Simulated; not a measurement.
**AlBH4SeSi: one molecule under many settings**

Aim: run AlBH4SeSi under a spread of inputs, and see what each costs and gives.

Method: the settings change from run to run; program: unnamed code, Gaussian basis.

## 1. The molecule

The geometry comes from an earlier relaxation with PBE0-D4 in a triple-zeta def2 set; it is a stationary point, not always the lowest conformer.

8 atoms, charge 0, spin multiplicity 1.

Atoms are counted from 1 here; the program's logs count them from 0.

Bond lengths: Al1–B2 2.081 Å, Al1–H5 1.590 Å, Al1–H6 1.590 Å, B2–Si3 1.962 Å, B2–Se4 1.928 Å, Si3–Se4 2.281 Å, Si3–H7 1.481 Å, Si3–H8 1.481 Å. Angles: B2–Al1–H5 120.4°, B2–Al1–H6 120.4°, H5–Al1–H6 119.1°, Al1–B2–Si3 151.6°, Al1–B2–Se4 136.6°, Si3–B2–Se4 71.8°, B2–Si3–Se4 53.4°, B2–Si3–H7 123.2°, B2–Si3–H8 123.2°, Se4–Si3–H7 114.5°, Se4–Si3–H8 114.5°, H7–Si3–H8 112.1°, B2–Se4–Si3 54.8°.

## 2. SPW92/def2-mTZVP

Set apart from the defaults: charge +1, multiplicity 2, restricted open-shell orbitals, high accuracy, the search for lower states set to full.

Contents of in.yaml:

```yaml
crystal:
  periodic: [false, false, false]
  atoms:
    - {symbol: Al, position_ang: [-0.946374, 1.804809, -0.489523]}
    - {symbol: B, position_ang: [0.106564, 0.017956, -0.314789]}
    - {symbol: Si, position_ang: [0.706806, -1.537626, 0.718928]}
    - {symbol: Se, position_ang: [1.201215, -1.079999, -1.460018]}
    - {symbol: H, position_ang: [-2.474885, 1.798844, -0.928120]}
    - {symbol: H, position_ang: [-0.247979, 3.189079, -0.136102]}
    - {symbol: H, position_ang: [1.871225, -1.502816, 1.634036]}
    - {symbol: H, position_ang: [-0.124471, -2.747244, 0.919788]}
basis:
  gaussian: {orbitals: def2-mTZVP}
total_charge: 1
magnetization: {spin_polarized: false, initial_magnetization: 1}
hamiltonian: {xc: {name: SPW92}}
accuracy: high
scf: {lower_state_search: full}
output: {forces: true}
```

The run is started by

```sh
$ dft run in.yaml --threads 2 --pin off --events-out ev --progress --plain --max-ram 4352MiB
```

Output:

```text
Functional definition: SPW92
  name "SPW92"
  cite "Dirac, Proc. Camb. Phil. Soc. 26, 376 (1930) doi:10.1017/S0305004100016108"
  cite "Slater, Phys. Rev. 81, 385 (1951) doi:10.1103/PhysRev.81.385"
  cite "Perdew & Wang, Phys. Rev. B 45, 13244 (1992) doi:10.1103/PhysRevB.45.13244"
  exchange = slater_x
  correlation = pw_c
2154 factors; integrals over basis functions are off by at most 9.8e-9 eV
mean field evaluation 1: about -80381.3998 eV, gradient 6.1e1 eV
mean field evaluation 2: about -80381.3917 eV, gradient 6.1e1 eV
mean field evaluation 4: about -80392.5340 eV, gradient 2.3e1 eV
mean field evaluation 8: about -80394.6820 eV, gradient 2.6e0 eV
mean field evaluation 16: about -80394.7242 eV, gradient 1.3e-3 eV
mean field evaluation 32: about -80392.6600 eV, gradient 1.3e1 eV
mean field evaluation 64: about -80374.3076 eV, gradient 4.6e1 eV
mean field evaluation 96: about -80394.5592 eV, gradient 3.1e0 eV
mean field evaluation 128: about -80393.3313 eV, gradient 2.0e1 eV
mean field evaluation 160: about -80394.7279 eV, gradient 5.1e-1 eV
mean field evaluation 192: about -80394.7236 eV, gradient 3.6e-1 eV
mean field evaluation 224: about -80394.7241 eV, gradient 9.4e-2 eV
mean field evaluation 256: about -80394.7239 eV, gradient 1.6e-1 eV
mean field evaluation 288: about -80394.7242 eV, gradient 4.9e-4 eV
mean field -80394.72420043 eV, -2954.4516208646 hartree, gradient 2.7e-8 eV, S^2 0.750000; 13 other end points of the search recorded, 0 dependent functions left out
the calculation of the forces begins
reference -80394.72420484 eV, -2954.4516210266 hartree; 35, 34 occupied and 76, 77 virtual orbitals, 2154 factors
Total energy: -80394.72420484 eV, -2954.4516210266 hartree
Atom 0 at    -0.946374     1.804809    -0.489523 Å, force    -0.668178     0.925778     0.249799 eV/Å
Atom 1 at     0.106564     0.017956    -0.314789 Å, force     1.181459    -1.025832    -1.511050 eV/Å
Atom 2 at     0.706806    -1.537626     0.718928 Å, force     0.072462    -0.803486     1.196436 eV/Å
Atom 3 at     1.201215    -1.079999    -1.460018 Å, force    -0.747836     1.163347     0.062664 eV/Å
Atom 4 at    -2.474885     1.798844    -0.928120 Å, force    -0.049946    -0.394122    -0.114363 eV/Å
Atom 5 at    -0.247979     3.189079    -0.136102 Å, force     0.394580    -0.117199     0.043947 eV/Å
Atom 6 at     1.871225    -1.502816     1.634036 Å, force     0.080827     0.232931     0.097717 eV/Å
Atom 7 at    -0.124471    -2.747244     0.919788 Å, force    -0.263368     0.018585    -0.025150 eV/Å
Dipole moment:    -0.299878     0.224482     0.447042 e Å
```

It took 20 s on 2 threads of Arm Neoverse V2, shared host.

Largest force 2.175 eV/Å.

## 3. wPBEh/def2-SVPD

Options: atoms shaken by 0.08 Å, relativity set to scalar, the search for lower states set to light.

Contents of in.yaml:

```yaml
crystal:
  periodic: [false, false, false]
  atoms:
    - {symbol: Al, position_ang: [-0.917853, 1.963989, -0.496631]}
    - {symbol: B, position_ang: [0.012415, 0.038688, -0.434139]}
    - {symbol: Si, position_ang: [0.750477, -1.543514, 0.758561]}
    - {symbol: Se, position_ang: [1.101401, -1.084419, -1.373436]}
    - {symbol: H, position_ang: [-2.545330, 1.780789, -1.026690]}
    - {symbol: H, position_ang: [-0.206203, 3.235794, -0.046250]}
    - {symbol: H, position_ang: [1.852793, -1.621594, 1.647358]}
    - {symbol: H, position_ang: [-0.146936, -2.577936, 0.969082]}
basis:
  gaussian: {orbitals: def2-SVPD}
hamiltonian: {xc: {name: wPBEh}, pseudopotentials: {relativity: scalar}}
scf: {lower_state_search: light}
```

The command is unchanged.

Output:

```text
Functional definition: wPBEh
  name "wPBEh"
  cite "Heyd, Scuseria & Ernzerhof, J. Chem. Phys. 118, 8207 (2003) doi:10.1063/1.1564060"
  cite "Krukau, Vydrov, Izmaylov & Scuseria, J. Chem. Phys. 125, 224106 (2006) doi:10.1063/1.2404663"
  cite "Heyd & Scuseria, J. Chem. Phys. 120, 7274 (2004) doi:10.1063/1.1668634"
  cite "Ernzerhof & Perdew, J. Chem. Phys. 109, 3313 (1998) doi:10.1063/1.476928"
  cite "Perdew, Burke & Ernzerhof, Phys. Rev. Lett. 77, 3865 (1996) doi:10.1103/PhysRevLett.77.3865"
  parent pbe
  parameter a = 0.25
  parameter omega = 0.11/bohr
  exchange = wpbe_x - a*pbe_x_sr(omega) + a*exact_x_sr(omega)
  correlation = pbe_c
1379 factors; their error is unknown
157 factors; integrals over basis functions are off by at most 1.4e-6 eV
mean field evaluation 1: about -81156.7289 eV, gradient 2.7e1 eV
mean field evaluation 2: about -81153.5369 eV, gradient 3.9e1 eV
mean field evaluation 4: about -81159.1891 eV, gradient 1.9e0 eV
mean field evaluation 8: about -81159.5014 eV, gradient 6.5e-2 eV
mean field -81159.50144325 eV, -2982.5566661534 hartree, gradient 4.3e-5 eV, S^2 0.000000; 0 other end points of the search recorded, 0 dependent functions left out
reference -81159.50151057 eV, -2982.5566686275 hartree; 35, 35 occupied and 106, 106 virtual orbitals, 1379 factors
Total energy: -81159.50151057 eV, -2982.5566686275 hartree
Relativity: scalar
```

It took 3.2 s on 2 threads of Arm Neoverse V2, shared host.

## 4. PBE/6-31G

This run has unrestricted orbitals, atoms shaken by 0.08 Å, D4 dispersion, relativity set to scalar.

Contents of in.yaml:

```yaml
crystal:
  periodic: [false, false, false]
  atoms:
    - {symbol: Al, position_ang: [-1.055395, 1.779152, -0.522874]}
    - {symbol: B, position_ang: [0.040878, 0.140938, -0.338323]}
    - {symbol: Si, position_ang: [0.538524, -1.540832, 0.630235]}
    - {symbol: Se, position_ang: [1.231238, -1.140287, -1.491417]}
    - {symbol: H, position_ang: [-2.494679, 1.902734, -0.825954]}
    - {symbol: H, position_ang: [-0.136095, 3.188962, -0.177981]}
    - {symbol: H, position_ang: [1.931699, -1.556801, 1.637497]}
    - {symbol: H, position_ang: [-0.204541, -2.874123, 0.903273]}
basis:
  gaussian: {orbitals: 6-31G}
magnetization: {spin_polarized: true, initial_magnetization: 0}
hamiltonian: {xc: {name: PBE}, dispersion: d4, pseudopotentials: {relativity: scalar}}
output: {forces: true}
```

Same command.

Output:

```text
Functional definition: PBE
  name "PBE"
  cite "Perdew, Burke & Ernzerhof, Phys. Rev. Lett. 77, 3865 (1996) doi:10.1103/PhysRevLett.77.3865"
  parent pbe
  parameter kappa = 0.804
  parameter beta = 0.06672455060314922
  exchange = pbe_x(kappa = kappa, mu = beta*pi^2/3)
  correlation = pbe_c(beta = beta)
789 factors; integrals over basis functions are off by at most 1.9e-4 eV
mean field evaluation 1: about -81162.0760 eV, gradient 1.8e1 eV
mean field evaluation 2: about -81158.0509 eV, gradient 2.6e1 eV
mean field evaluation 4: about -81164.1758 eV, gradient 3.3e0 eV
mean field evaluation 8: about -81164.2500 eV, gradient 3.7e-1 eV
mean field evaluation 16: about -81164.2512 eV, gradient 3.7e-5 eV
mean field -81164.25121179 eV, -2982.7312169280 hartree, gradient 3.7e-5 eV, S^2 0.000000; 0 other end points of the search recorded, 0 dependent functions left out
the calculation of the forces begins
reference -81164.25126096 eV, -2982.7312187349 hartree; 35, 35 occupied and 37, 37 virtual orbitals, 789 factors
Total energy: -81164.46858131 eV, -2982.7392051105 hartree
Relativity: scalar
Atom 0 at    -1.055395     1.779152    -0.522874 Å, force     2.244687     1.737807     0.595693 eV/Å
Atom 1 at     0.040878     0.140938    -0.338323 Å, force     0.960441    -2.123396    -0.636381 eV/Å
Atom 2 at     0.538524    -1.540832     0.630235 Å, force     1.474052    -0.872311     2.990376 eV/Å
Atom 3 at     1.231238    -1.140287    -1.491417 Å, force    -0.275957     1.110964    -1.037167 eV/Å
Atom 4 at    -2.494679     1.902734    -0.825954 Å, force    -2.172055     0.114399    -0.486434 eV/Å
Atom 5 at    -0.136095     3.188962    -0.177981 Å, force    -0.554767    -0.628035    -0.177111 eV/Å
Atom 6 at     1.931699    -1.556801     1.637497 Å, force    -1.721026     0.083913    -1.036834 eV/Å
Atom 7 at    -0.204541    -2.874123     0.903273 Å, force     0.044625     0.576660    -0.212143 eV/Å
Dipole moment:    -0.204198    -0.139586     0.043930 e Å
```

It took 2.3 s on 2 threads of Arm Neoverse V2, shared host.

Largest force 3.446 eV/Å, dipole 1.21 D, ⟨S²⟩ 0.000.

## 5. B2PLYP/x2c-TZVPPall

Options: finite nuclei, high accuracy.

Contents of in.yaml:

```yaml
crystal:
  periodic: [false, false, false]
  atoms:
    - {symbol: Al, position_ang: [-0.946374, 1.804809, -0.489523]}
    - {symbol: B, position_ang: [0.106564, 0.017956, -0.314789]}
    - {symbol: Si, position_ang: [0.706806, -1.537626, 0.718928]}
    - {symbol: Se, position_ang: [1.201215, -1.079999, -1.460018]}
    - {symbol: H, position_ang: [-2.474885, 1.798844, -0.928120]}
    - {symbol: H, position_ang: [-0.247979, 3.189079, -0.136102]}
    - {symbol: H, position_ang: [1.871225, -1.502816, 1.634036]}
    - {symbol: H, position_ang: [-0.124471, -2.747244, 0.919788]}
basis:
  gaussian: {orbitals: x2c-TZVPPall, nuclear_model: gaussian}
hamiltonian: {xc: {name: B2PLYP}}
accuracy: high
output: {forces: true}
```

The command is unchanged.

Output:

```text
Functional definition: B2PLYP
  name "B2PLYP"
  cite "Grimme, J. Chem. Phys. 124, 034108 (2006) doi:10.1063/1.2148954"
  cite "Becke, Phys. Rev. A 38, 3098 (1988) doi:10.1103/PhysRevA.38.3098"
  cite "Lee, Yang & Parr, Phys. Rev. B 37, 785 (1988) doi:10.1103/PhysRevB.37.785"
  parameter a = 0.53
  parameter c = 0.27
  exchange = (1 - a)*b88_x + a*exact_x
  correlation = (1 - c)*lyp_c + c*(mp2_os + mp2_ss)
3587 factors; integrals over basis functions are off by at most 2.3e-8 eV
mean field evaluation 1: about -81340.2167 eV, gradient 2.0e1 eV
mean field evaluation 2: about -81340.4038 eV, gradient 2.0e1 eV
mean field evaluation 4: about -81341.6438 eV, gradient 3.6e0 eV
mean field evaluation 8: about -81341.6887 eV, gradient 2.6e-1 eV
mean field evaluation 16: about -81341.6890 eV, gradient 1.7e-4 eV
mean field -81341.68898432 eV, -2989.2519347967 hartree, gradient 1.6e-8 eV, S^2 0.000000; 0 other end points of the search recorded, 0 dependent functions left out
20 core orbitals not correlated: weight in the atoms' cores, before any rotation towards them, 1.000 or more for the frozen orbitals, at most 0.000 for the correlated occupied ones
reference -81341.68901397 eV, -2989.2519358865 hartree; 15, 15 occupied and 184, 184 virtual orbitals, 3587 factors
second order -19.13626836 eV of doubles, -0.00000000 eV of singles
the calculation of the forces begins
Total energy: -81346.85580643 eV, -2989.4418120070 hartree
Relativity: scalar
Atom 0 at    -0.946374     1.804809    -0.489523 Å, force    -0.078501     0.135192    -0.014514 eV/Å
Atom 1 at     0.106564     0.017956    -0.314789 Å, force    -0.030502    -0.002210     0.088513 eV/Å
Atom 2 at     0.706806    -1.537626     0.718928 Å, force    -0.023967    -0.096188     0.233988 eV/Å
Atom 3 at     1.201215    -1.079999    -1.460018 Å, force     0.090934    -0.031298    -0.199784 eV/Å
Atom 4 at    -2.474885     1.798844    -0.928120 Å, force     0.131087     0.010319     0.038839 eV/Å
Atom 5 at    -0.247979     3.189079    -0.136102 Å, force    -0.068807    -0.114825    -0.032008 eV/Å
Atom 6 at     1.871225    -1.502816     1.634036 Å, force    -0.132481    -0.026710    -0.101324 eV/Å
Atom 7 at    -0.124471    -2.747244     0.919788 Å, force     0.112236     0.125721    -0.013709 eV/Å
Dipole moment:     0.037569    -0.133733     0.128411 e Å
```

Run time: 65 s. Hardware: 2 threads of Arm Neoverse V2, shared host; peak memory 1.4 GiB.

Largest force 0.254 eV/Å, dipole 0.91 D.

[end of part 1 of 2]
